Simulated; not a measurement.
# Ca⁷⁺ in [Ne] 3s2 3p1: an all-electron calculation

Aim: the levels, the sizes of the orbitals and the parts of the energy of the calcium ion Ca7+.

Program: a radial shooting solver on a logarithmic mesh, Libxc functionals. Level of theory: non-relativistic Kohn-Sham, LDA (Slater exchange, Perdew-Wang correlation), spin-polarised, spherical densities, point nucleus; open shells are filled with parallel spins first. These are calculated values, not measurements, unless marked.

## (1) Starting point

| Property | Result |
| --- | --- |
| element | calcium (Z = 20) |
| charge | +7 |
| electrons | 13 |
| configuration | [Ne] 3s2 3p1 |

The outer shells:

Ca⁷⁺
```
[Ne] core
3s [↑↓]
3p [↑ ][  ][  ]
```

## (2) The run

Input:

```text
Z 20
configuration [Ne] 3s2 3p1 4s0 3d0 4p0 4f0
relativity non-relativistic
functional lda,pw
spin polarised
nucleus point
```

Launch:

```console
python run_ks.py task.json out
```

All runs below come from this command, one after another.

What does the calculation give?

As calculated:

| quantity | value |
| --- | --- |
| total energy | -658.97171 hartree |
| exchange-correlation share of it | 4.61 % |
| −T/E | 0.9987 |
| highest occupied level | 3p up, -137.37 eV |
| most extended occupied level | 3p up, <r> = 1.05 bohr |
| radius at density 0.001 e/bohr³ | 2.24 bohr |
| maxima of the radial density | 2 |
| ionisation energy, NIST | 147.2 (exp.) eV |

**Reading.** The radial density shows 2 maxima for 3 occupied principal shells; where shells overlap, one shows as a shoulder or not at all. −T/E = 0.9987, near the virial value of 1. Minus the highest eigenvalue, 137.37 eV, is 93 % of the tabulated ionisation energy (147.2 eV). Open shells are spherical and high-spin; term and fine-structure splittings are not resolved.

**Sources of the measured values.**

NIST reports: ionisation energy of Ca⁷⁺ 147.24 ± 0.12 eV.

Cost: the run behind this took 0.1 s (wall time) on one thread of Arm Neoverse V2. The host was shared, so the time is rough.
